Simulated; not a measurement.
# AlPt: a trial structure relaxed

Where does this trial cell of AlPt go when cell and atoms are let free?

Program: an electronic-structure code. Level of theory: DFT PBE, scalar-relativistic, plane waves, PAW. These are calculated values, not measurements.

**1. Starting point**

It takes space group P-6m2 (No. 187, hexagonal). Conventional cell: a = 2.656 Å, b = 2.656 Å, c = 4.576 Å, α = 90.00°, β = 90.00°, γ = 120.00°. Al (site symmetry -6m2) is surrounded by 6 Al at 2.66 Å and 6 Pt at 2.75 Å. Around Pt (site symmetry -6m2) lie 6 Pt at 2.66 Å and 6 Al at 2.75 Å.

As a file:

```cif
data_structure
_symmetry_space_group_name_H-M 'P 1'
_symmetry_Int_Tables_number 1
_cell_length_a 2.6557
_cell_length_b 2.6557
_cell_length_c 4.5758
_cell_angle_alpha 90.000
_cell_angle_beta 90.000
_cell_angle_gamma 120.000
_cell_volume 27.95
loop_
_atom_site_label
_atom_site_type_symbol
_atom_site_fract_x
_atom_site_fract_y
_atom_site_fract_z
_atom_site_occupancy
Al1 Al 0.00000 0.00000 0.50000 1
Pt1 Pt 0.66667 0.33333 0.00000 1
```

A structure generator made this guess: species swapped into a database cell of AgPt (P-6m2, No. 187), with Al on the Ag sites. Lengths come from tabulated atomic sizes and are only a guess.

**2. A first look at the guess**

Input file input.yaml:

```yaml
crystal:
  lattice:
    - [2.65574309, 0.0, 0.0]
    - [-1.32787155, 2.29994098, 0.0]
    - [0.0, 0.0, 4.57576652]
  atoms:
    - { symbol: Al, position: [0.0, 0.0, 0.5] }
    - { symbol: Pt, position: [0.66666667, 0.33333333, 0.0] }
basis:
  ecutwfc: 420
kpoints:
  mp_grid: { grid: [6, 6, 4] }
hamiltonian:
  xc: pbe
scf:
  occupations: { method: gaussian, width: 0.1 }
  lower_state_search: "off"
output:
  forces: true
  stress: true
  eigenvalues: true
```

The run is started by

```bash
$ dft run input.yaml --threads 1 --pin off --max-ram 2560MiB --backend cpu --events-out ev --progress --plain --runs-dir out
```

Output, cut to the lines that bear on the results:

```text
Warning: RAYON_NUM_THREADS=1 ignored (pool sized by the plan → 1); use --threads N
[...]
Pseudopotentials: kind: paw
Pseudopotential: Al, paw, valence charge 3, recommended cutoff 420 eV (normal), Al.paw
Pseudopotential: Pt, paw, valence charge 18, recommended cutoff 420 eV (normal), Pt.paw
Functional definition: PBE
[...]
Crystal: 2 atoms, lattice volume = 27.949 Å³
Basis set: ecut = 420 eV, 549 PW (Γ), exchange–correlation on 36×36×64 points (8 copies of the dense FFT grid, shifted against one another)
Bands: 15, of which v1, the nominal top of the filled ones, is band 11 counted from 1 (10 counted from 0)
Symmetry: 12 space group operations
Space group: P-6m2 (ITA 187), of the structure as read, at distance tolerance 3.0e-5 Å
k-points: 21 of 144 (time reversal used)
[...]
SCF iter   1: F=—  HF=-13061.333973 eV  |F-HF|=—  |Δ(HF+E_count)|=         —  Δρ=6.93e-3  dr2=2.31e-2  ethr=1.77e-3  ⟨swp⟩=5.2  Hψ=1555  notcnv=0
[...]
SCF iter   6: F=-13061.331403 eV  HF=-13061.331403 eV  |F-HF|=2.66e-9  |Δ(HF+E_count)|=   5.52e-8  Δρ=4.74e-6  dr2=5.12e-9  ethr=4.76e-10  ⟨swp⟩=5.2  Hψ=1130  notcnv=0
[...]
SCF converged after 6 iterations
Free energy (F): -13061.331403 eV
[...]
E sigma→0 (E₀):  -13061.327620 eV
Entropy (-TS):   -0.007566 eV (-3.783 meV/atom)
Fermi energy:    18.311911 eV
[...]
--- Forces (eV/Å), atoms counted from 1 ---
  atom   1  Al    -0.00000000    -0.00000000     0.00000000
  atom   2  Pt     0.00000000     0.00000000    -0.00000000
[...]
--- Stress (GPa, compression-positive) ---
       36.028547       0.000000       0.000000
        0.000000      36.028547       0.000000
        0.000000       0.000000     -10.936592
  P = ⅓ Tr σ = 20.3735 GPa (203.735 kbar)
--- Band table (eV; the first three rows and the last of 21) ---
  k-point 0: bands = ["-80.9126", "-35.1528", "-34.9047", "-34.9047", "6.0429", "10.2117", "13.8940", "13.8940", "14.1606", "16.4582", "16.4582", "18.0883", "31.5155", "31.5155", "31.9498"]
[...]
```

Wall time 2 s (1 thread of Intel Xeon at 2.50GHz (Skylake/Cascade Lake), shared host); peak memory 0.3 GiB.

From the probe: pressure 20.4 GPa, largest force 0.00 eV/Å, gap on this mesh none (metal). A cheap, loose relaxation comes first.

**3. Coarse relaxation**

Changes to input.yaml since step 2:

```diff
@@ -21 +21,6 @@
   eigenvalues: true
+relax:
+  adjacent_minimum: "off"
+  f_tol: 0.04
+  max_steps: 70
+  cell: { stress_tol: 0.4 }
```

The run is started by

```bash
$ dft run input.yaml --threads 1 --pin off --max-ram 2560MiB --backend cpu --events-out ev --progress --plain --runs-dir out
```

Output:

```text
Warning: RAYON_NUM_THREADS=1 ignored (pool sized by the plan → 1); use --threads N
Engine: dft, x86_64-unknown-linux-gnu
[... 4 set-up lines as earlier in the session ...]
  parameter kappa = 0.804
  parameter beta = 0.06672455060314922
  exchange = pbe_x(kappa = kappa, mu = beta*pi^2/3)
  correlation = pbe_c(beta = beta)
Crystal: 2 atoms, lattice volume = 27.949 Å³
Basis set: ecut = 420 eV, 549 PW (Γ), exchange–correlation on 36×36×64 points (8 copies of the dense FFT grid, shifted against one another)
Bands: 15, of which v1, the nominal top of the filled ones, is band 11 counted from 1 (10 counted from 0)
[... 2 set-up lines as earlier in the session ...]
k-points: 21 of 144 (time reversal used)
Non-local potential: Al, projectors of the file, l = 0: 2, l = 1: 2, l = 2: 1
Non-local potential: Pt, projectors of the file, l = 0: 3, l = 1: 2, l = 2: 2, l = 3: 1
PAW form: soft (Blöchl's): semilocal exchange-correlation on the pseudo side does not see the compensation charge
PAW one-centre angular grid: Al, 110 points (default); XC on 64 Gauss nodes
PAW one-centre angular grid: Pt, 590 points (default); XC on 64 Gauss nodes
Initial density: superposition of atomic densities (neutral atoms: chi_scale 0, normalization atom), corrected by the library's trained network
Initial wavefunctions: pseudopotential atomic-orbital guess
Functional: x = pbe(κ = 0.804, μ = 0.2195149727645171), c = pbe(β = 0.06672455060314922)
SCF iter   1: F=—  HF=-13061.333973 eV  |F-HF|=—  |Δ(HF+E_count)|=         —  Δρ=6.93e-3  dr2=2.31e-2  ethr=1.77e-3  ⟨swp⟩=5.2  Hψ=1556  notcnv=0
preconditioner: auto → none  [insulator: Δε(μ)=0.202 eV  Ē_g=10.674 eV  σ=0.100 eV  W_gap=0.53  n_scr=2 (ndim 8)  ℏωp=25.3 eV  f_vac=0.000  D(μ)=1.13/eV (n_scr^D=2)  ε∞_Penn≈6.6]
SCF iter   2: F=—  HF=-13061.331527 eV  |F-HF|=—  |Δ(HF+E_count)|=   2.45e-3  Δρ=2.50e-3  dr2=1.64e-3  ethr=1.10e-4  ⟨swp⟩=1.0  Hψ=483  notcnv=0
SCF iter   3: F=—  HF=-13061.331415 eV  |F-HF|=—  |Δ(HF+E_count)|=   1.12e-4  Δρ=5.84e-4  dr2=6.41e-5  ethr=7.83e-6  ⟨swp⟩=1.8  Hψ=366  notcnv=0
SCF iter   4: F=—  HF=-13061.331402 eV  |F-HF|=—  |Δ(HF+E_count)|=   1.32e-5  Δρ=1.43e-4  dr2=2.80e-6  ethr=3.05e-7  ⟨swp⟩=1.8  Hψ=389  notcnv=0
SCF iter   5: F=—  HF=-13061.331403 eV  |F-HF|=—  |Δ(HF+E_count)|=   1.32e-6  Δρ=3.27e-5  dr2=4.02e-7  ethr=1.33e-8  ⟨swp⟩=2.4  Hψ=432  notcnv=0
SCF iter   6: F=-13061.331403 eV  HF=-13061.331403 eV  |F-HF|=2.62e-9  |Δ(HF+E_count)|=   5.50e-8  Δρ=4.74e-6  dr2=5.08e-9  ethr=4.76e-10  ⟨swp⟩=5.2  Hψ=1121  notcnv=0
SCF 1 converged in 6 iterations: F = -13061.331403 eV  dr2 = 5.08e-9
relax step   1: F+E_penalty+E_count = -13061.33140295 eV  Δ(F+E_penalty+E_count) = +0.000e0 eV  max|allowed force component| = 5.089e-17 eV/Å  Δτ_max = 0.0000 Å  P = +20.373 GPa  Ω = 27.949 Å³  (6 SCF iters, dr2 threshold 1.00e-7 eV, accepted)
Crystal: 2 atoms, lattice volume = 29.995 Å³
Basis set: ecut = 420 eV, 579 PW (Γ), exchange–correlation on 36×36×64 points (8 copies of the dense FFT grid, shifted against one another)
Initial density: handed on by an earlier stage of this run
Initial wavefunctions: those handed on with the density
iter 1 solved again at ethr=8.37e-4 eV; its pass at ethr=3.10e-3 eV (dr2=1.76e-1 eV) is discarded
SCF iter   1: F=—  HF=-13061.826159 eV  |F-HF|=—  |Δ(HF+E_count)|=         —  Δρ=1.59e-2  dr2=1.78e-1  ethr=8.37e-4  ⟨swp⟩=1.0  Hψ=2128  notcnv=0
preconditioner: auto → none  [insulator: Δε(μ)=0.153 eV  Ē_g=10.196 eV  σ=0.100 eV  W_gap=0.65  n_scr=2 (ndim 8)  ℏωp=24.4 eV  f_vac=0.000  D(μ)=0.36/eV (n_scr^D=2)  ε∞_Penn≈6.7]
SCF iter   2: F=—  HF=-13061.789320 eV  |F-HF|=—  |Δ(HF+E_count)|=   3.68e-2  Δρ=5.64e-3  dr2=1.67e-2  ethr=8.37e-4  ⟨swp⟩=2.0  Hψ=408  notcnv=0
SCF iter   3: F=—  HF=-13061.785739 eV  |F-HF|=—  |Δ(HF+E_count)|=   3.58e-3  Δρ=8.14e-4  dr2=1.03e-4  ethr=7.96e-5  ⟨swp⟩=1.0  Hψ=436  notcnv=0
SCF iter   4: F=—  HF=-13061.785774 eV  |F-HF|=—  |Δ(HF+E_count)|=   3.50e-5  Δρ=1.69e-4  dr2=9.89e-6  ethr=4.89e-7  ⟨swp⟩=2.8  Hψ=556  notcnv=0
iter 5 did not close the SCF: its close was put off for the readings that it lacked (scf_convergence_deferred on its scf_iter line)
SCF iter   5: F=-13061.785772 eV  HF=-13061.785772 eV  |F-HF|=1.74e-8  |Δ(HF+E_count)|=   1.50e-6  Δρ=3.04e-5  dr2=1.33e-7  ethr=4.71e-8  ⟨swp⟩=2.2  Hψ=457  notcnv=0
SCF iter   6: F=-13061.785772 eV  HF=-13061.785772 eV  |F-HF|=6.63e-9  |Δ(HF+E_count)|=   5.01e-8  Δρ=6.14e-6  dr2=9.53e-9  ethr=6.34e-10  ⟨swp⟩=3.1  Hψ=1211  notcnv=0
SCF 2 converged in 6 iterations: F = -13061.785772 eV  dr2 = 9.53e-9
relax step   2: F+E_penalty+E_count = -13061.78577226 eV  Δ(F+E_penalty+E_count) = -4.544e-1 eV  max|allowed force component| = 6.939e-17 eV/Å  Δτ_max = 0.0000 Å  P = +1.504 GPa  Ω = 29.995 Å³  energy of the carried Pulay correction = -1.113e-3 eV  (6 SCF iters, dr2 threshold 2.00e-7 eV, accepted)
Crystal: 2 atoms, lattice volume = 29.720 Å³
iter 1 solved again at ethr=3.38e-5 eV; its pass at ethr=3.10e-3 eV (dr2=7.10e-3 eV) is discarded
SCF iter   1: F=—  HF=-13061.970890 eV  |F-HF|=—  |Δ(HF+E_count)|=         —  Δρ=5.76e-3  dr2=6.99e-3  ethr=3.38e-5  ⟨swp⟩=1.2  Hψ=2144  notcnv=0
preconditioner: auto → none  [insulator: Δε(μ)=0.236 eV  Ē_g=10.158 eV  σ=0.100 eV  W_gap=0.73  n_scr=8 (ndim 8)  ℏωp=24.6 eV  f_vac=0.000  D(μ)=0.33/eV (n_scr^D=0)  ε∞_Penn≈6.8]
SCF iter   2: F=—  HF=-13061.969816 eV  |F-HF|=—  |Δ(HF+E_count)|=   1.07e-3  Δρ=2.62e-3  dr2=1.07e-3  ethr=3.33e-5  ⟨swp⟩=1.0  Hψ=315  notcnv=0
SCF iter   3: F=—  HF=-13061.969704 eV  |F-HF|=—  |Δ(HF+E_count)|=   1.13e-4  Δρ=4.04e-4  dr2=3.12e-5  ethr=5.08e-6  ⟨swp⟩=1.1  Hψ=318  notcnv=0
SCF iter   4: F=—  HF=-13061.969714 eV  |F-HF|=—  |Δ(HF+E_count)|=   1.01e-5  Δρ=6.60e-5  dr2=4.25e-7  ethr=1.49e-7  ⟨swp⟩=2.2  Hψ=468  notcnv=0
iter 5 did not close the SCF: its close was put off for the readings that it lacked (scf_convergence_deferred on its scf_iter line)
SCF iter   5: F=-13061.969714 eV  HF=-13061.969714 eV  |F-HF|=9.90e-10  |Δ(HF+E_count)|=   6.68e-8  Δρ=9.35e-6  dr2=8.91e-9  ethr=2.02e-9  ⟨swp⟩=2.6  Hψ=521  notcnv=0
SCF iter   6: F=-13061.969714 eV  HF=-13061.969714 eV  |F-HF|=8.19e-11  |Δ(HF+E_count)|=   2.24e-9  Δρ=1.31e-6  dr2=1.42e-10  ethr=4.24e-11  ⟨swp⟩=1.8  Hψ=983  notcnv=0
SCF 3 converged in 6 iterations: F = -13061.969714 eV  dr2 = 1.42e-10
relax step   3: F+E_penalty+E_count = -13061.96971372 eV  Δ(F+E_penalty+E_count) = -1.839e-1 eV  max|allowed force component| = 5.089e-17 eV/Å  Δτ_max = 0.0000 Å  P = +2.575 GPa  Ω = 29.720 Å³  energy of the carried Pulay correction = -1.044e-3 eV  (6 SCF iters, dr2 threshold 2.00e-7 eV, accepted)
[... 12 lines left out ...]
relax step   4: F+E_penalty+E_count = -13062.02271925 eV  Δ(F+E_penalty+E_count) = -5.301e-2 eV  max|allowed force component| = 3.701e-17 eV/Å  Δτ_max = 0.0000 Å  P = +3.167 GPa  Ω = 29.784 Å³  energy of the carried Pulay correction = -1.127e-3 eV  (6 SCF iters, dr2 threshold 2.00e-7 eV, accepted)
[... 11 lines left out ...]
relax step   5: F+E_penalty+E_count = -13062.04038647 eV  Δ(F+E_penalty+E_count) = -1.767e-2 eV  max|allowed force component| = 5.551e-17 eV/Å  Δτ_max = 0.0000 Å  P = -1.254 GPa  Ω = 30.664 Å³  energy of the carried Pulay correction = -1.590e-3 eV  (6 SCF iters, dr2 threshold 2.00e-7 eV, accepted)
[... 12 lines left out ...]
relax step   6: F+E_penalty+E_count = -13062.03329189 eV  Δ(F+E_penalty+E_count) = +7.095e-3 eV  max|allowed force component| = 1.999e-17 eV/Å  Δτ_max = 0.0000 Å  P = -1.081 GPa  Ω = 30.778 Å³  energy of the carried Pulay correction = -1.674e-3 eV  (6 SCF iters, dr2 threshold 2.00e-7 eV, rejected (line search))
[... 11 lines left out ...]
relax step   7: F+E_penalty+E_count = -13062.04196865 eV  Δ(F+E_penalty+E_count) = -1.582e-3 eV  max|allowed force component| = 4.626e-17 eV/Å  Δτ_max = 0.0000 Å  P = -0.177 GPa  Ω = 30.509 Å³  energy of the carried Pulay correction = -1.520e-3 eV  (6 SCF iters, accepted)
[... 12 lines left out ...]
relax step   8: F+E_penalty+E_count = -13062.05158826 eV  Δ(F+E_penalty+E_count) = -9.620e-3 eV  max|allowed force component| = 3.701e-17 eV/Å  Δτ_max = 0.0000 Å  P = +0.356 GPa  Ω = 30.509 Å³  stress off target by 6.62e-1 GPa  SCF on the basis re-selected at this cell (its energy is not comparable with the rows above)  (6 SCF iters)
[... 13 lines left out ...]
relax step   9: F+E_penalty+E_count = -13062.05198341 eV  Δ(F+E_penalty+E_count) = -3.951e-4 eV  max|allowed force component| = 2.776e-17 eV/Å  Δτ_max = 0.0000 Å  P = +0.061 GPa  Ω = 30.589 Å³  energy of the carried Pulay correction = -3.134e-5 eV  (6 SCF iters, dr2 threshold 2.00e-7 eV, accepted)
iter 1 solved again at ethr=8.51e-9 eV; its pass at ethr=3.10e-3 eV (dr2=1.79e-6 eV) is discarded
SCF iter   1: F=—  HF=-13062.052050 eV  |F-HF|=—  |Δ(HF+E_count)|=         —  Δρ=1.13e-5  dr2=7.34e-9  ethr=8.51e-9  ⟨swp⟩=3.5  Hψ=2502  notcnv=0
preconditioner: auto → none  [insulator: Δε(μ)=0.140 eV  Ē_g=9.955 eV  σ=0.100 eV  W_gap=0.54  n_scr=8 (ndim 8)  ℏωp=24.2 eV  f_vac=0.000  D(μ)=0.99/eV (n_scr^D=2)  ε∞_Penn≈6.9]
SCF iter   2: F=—  HF=-13062.052030 eV  |F-HF|=—  |Δ(HF+E_count)|=   1.97e-5  Δρ=5.39e-6  dr2=1.84e-9  ethr=3.49e-11  ⟨swp⟩=2.0  Hψ=511  notcnv=0
iter 3 did not close the SCF: its close was put off for the readings that it lacked (scf_convergence_deferred on its scf_iter line)
SCF iter   3: F=-13062.052030 eV  HF=-13062.052030 eV  |F-HF|=5.77e-10  |Δ(HF+E_count)|=   2.04e-9  Δρ=2.20e-6  dr2=2.37e-10  ethr=8.75e-12  ⟨swp⟩=2.2  Hψ=540  notcnv=0
iter 4 did not close the SCF: its close was put off for the readings that it lacked (scf_convergence_deferred on its scf_iter line)
SCF iter   4: F=-13062.052030 eV  HF=-13062.052030 eV  |F-HF|=1.82e-12  |Δ(HF+E_count)|=  5.91e-10  Δρ=3.05e-7  dr2=9.52e-12  ethr=1.13e-12  ⟨swp⟩=2.0  Hψ=437  notcnv=0
iter 5 did not close the SCF: its close was put off for the readings that it lacked (scf_convergence_deferred on its scf_iter line)
SCF iter   5: F=-13062.052030 eV  HF=-13062.052030 eV  |F-HF|=3.64e-12  |Δ(HF+E_count)|=  7.28e-12  Δρ=5.51e-8  dr2=2.08e-13  ethr=1.00e-12  ⟨swp⟩=1.0  Hψ=315  notcnv=0
iter 6 did not close the SCF: its close was put off for the readings that it lacked (scf_convergence_deferred on its scf_iter line)
SCF iter   6: F=-13062.052030 eV  HF=-13062.052030 eV  |F-HF|=5.46e-12  |Δ(HF+E_count)|=  5.46e-12  Δρ=6.84e-9  dr2=1.21e-14  ethr=1.00e-12  ⟨swp⟩=1.0  Hψ=315  notcnv=0
SCF iter   7: F=-13062.052030 eV  HF=-13062.052030 eV  |F-HF|=0.00e0  |Δ(HF+E_count)|=  5.46e-12  Δρ=2.33e-9  dr2=1.30e-15  ethr=1.00e-12  ⟨swp⟩=1.0  Hψ=714  notcnv=0
SCF 10 converged in 7 iterations: F = -13062.052030 eV  dr2 = 1.30e-15
relax step  10: F+E_penalty+E_count = -13062.05202999 eV  Δ(F+E_penalty+E_count) = -4.658e-5 eV  max|allowed force component| = 3.238e-17 eV/Å  Δτ_max = 0.0000 Å  P = +0.059 GPa  Ω = 30.589 Å³  stress off target by 7.79e-2 GPa  SCF on the basis re-selected at this cell (its energy is not comparable with the rows above)  (7 SCF iters)
basis re-selected at this cell: Δ(F+E_penalty+E_count) = -4.658e-5 eV, ΔP = -0.002 GPa vs the last step (what re-selecting the basis moved, of the pressure what is left beyond the Pulay correction that the steps carried, after the strain that the cell walked since its last selection, with what the two solves' SCF thresholds leave and, on support functions, any second-order correction that the steps lacked; it is no measure of the basis error at this ecutwfc). This SCF's stress stands 7.79e-2 GPa from its target on what of the cell is left free (relax.cell.stress_tol is 4.00e-1 GPa) and its largest allowed force component is 3.24e-17 eV/Å (relax.f_tol is 4.00e-2 eV/Å): within both
SCF converged after 7 iterations
Free energy (F): -13062.052030 eV
Harris-Foulkes:  -13062.052030 eV  (|F-HF|=0.00e0)
Internal energy: -13062.047091 eV  (E = F + TS)
E sigma→0 (E₀):  -13062.049561 eV
Entropy (-TS):   -0.004939 eV (-2.469 meV/atom)
Fermi energy:    16.140606 eV
--- Per-component energies (eV) ---
  E_band       = -233.436450
  E_kinetic    = 663.115923
  E_local      = -2318.754872  (includes V_loc(G=0)·N_el)
  E_nonlocal   = 209.204746
  E_hartree    = 919.426627
  E_xc         = -302.800542
  E_vxc        = -333.509808  (∫ρ·V_xc dr)
  E_paw        = -9921.410824  (= ΣΔE_a)
  E_vpaw       = -292.345887  (= ΣTr[D̂ρ^β])
  E_aug_tail   = 0.000193  (compensation charges beyond the density's cutoff)
  E_ewald      = -2310.828342
  E_smearing   = -0.004939  (= −TS)
  E_closure    = -0.000000  (closes the sum)
  Σ components = -13062.052030   (vs F -13062.052030, Δ=0.00e0)
--- Forces (eV/Å), atoms counted from 1 ---
  atom   1  Al     0.00000000     0.00000000    -0.00000000
  atom   2  Pt    -0.00000000    -0.00000000     0.00000000
  max |Σ_I F_I| component: 9.25e-18 eV/Å
--- Stress (GPa, compression-positive) ---
        0.077937       0.000000      -0.000000
        0.000000       0.077937      -0.000000
       -0.000000      -0.000000       0.021712
  P = ⅓ Tr σ = 0.0592 GPa (0.592 kbar)
--- Band table (eV; the first three rows and the last of 21) ---
  k-point 0: bands = ["-82.6668", "-37.0339", "-36.7782", "-36.7782", "4.9295", "10.0730", "12.3488", "12.3488", "13.6133", "13.6133", "14.6867", "19.7880", "26.2684", "26.2684", "27.6133"]
  k-point 1: bands = ["-82.6668", "-37.0357", "-36.7782", "-36.7782", "5.6324", "9.5580", "12.3663", "12.3663", "12.8937", "13.5011", "13.5011", "22.5639", "27.1614", "27.1614", "27.5392"]
  k-point 2: bands = ["-82.6668", "-37.0374", "-36.7781", "-36.7781", "7.5170", "7.5630", "12.0586", "12.3840", "12.3840", "13.3940", "13.3940", "24.9128", "26.7507", "26.7507", "28.5045"]
  k-point 20: bands = ["-82.6581", "-37.0132", "-36.8969", "-36.8949", "10.1975", "10.4815", "11.4598", "12.2473", "12.9481", "14.3307", "17.7985", "18.4235", "19.3743", "19.6598", "20.0260"]
--- Relaxed structure (8 steps of the walk, 7 accepted, 2 SCFs on fresh bases) ---
  F+E_penalty+E_count = -13062.05202999 eV   max|allowed force component| = 3.238e-17 eV/Å   (the final SCF, on the basis selected at the relaxed cell)
  cell:  # Å, volume = 30.5891 Å³
    - [2.9732459445092267, 3.2318719163305356e-9, 3.8749997529171485e-28]
    - [-1.4866229750534967, 2.574906518028112, 3.087295871677616e-19]
    - [1.1615612906932449e-33, 6.142220697373987e-19, 3.995523999868707]
  atoms:
    - { symbol: Al, position: [-9.251858607474687e-18, -1.8503717008154228e-17, 0.5000000000000001] }
    - { symbol: Pt, position: [0.6666666666666665, 0.3333333333333333, 1.2037062152420224e-34] }
```

Run time: 23 s. Hardware: 1 thread of Intel Xeon at 2.50GHz (Skylake/Cascade Lake), shared host; peak memory 0.32 GiB.

Relaxation path:

```csv
step,energy from step 1 (eV/cell),largest force component (eV/Å),pressure (GPa),volume (Å³)
1,0.0000,0.0000,20.37,27.95
2,-0.4544,0.0000,1.50,30.00
3,-0.6383,0.0000,2.57,29.72
4,-0.6913,0.0000,3.17,29.78
5,-0.7090,0.0000,-1.25,30.66
6,-0.7019,0.0000,-1.08,30.78
7,-0.7106,0.0000,-0.18,30.51
8,-0.7202,0.0000,0.36,30.51
9,-0.7206,0.0000,0.06,30.59
10,-0.7206,0.0000,0.06,30.59
```

Step 1 is the start. Steps 8, 10 each repeat the geometry before them on a plane-wave basis chosen anew, so the energy can jump there without any move. Step 6 was tried and not accepted.

|  | before | after | change |
| --- | --- | --- | --- |
| a (Å) | 2.656 | 2.973 | +12.0 % |
| b (Å) | 2.656 | 2.973 | +12.0 % |
| c (Å) | 4.576 | 3.996 | -12.7 % |
| volume (Å³/atom) | 13.97 | 15.29 | +9.4 % |
| shortest distance (Å) | 2.656 | 2.634 | -0.8 % |
| space group (0.01 Å) | P-6m2 | P-6m2 | same |

The run keeps the 12 symmetry operations of the start, so it could not have lowered the symmetry.

(Part 1 of 2 ends here.)
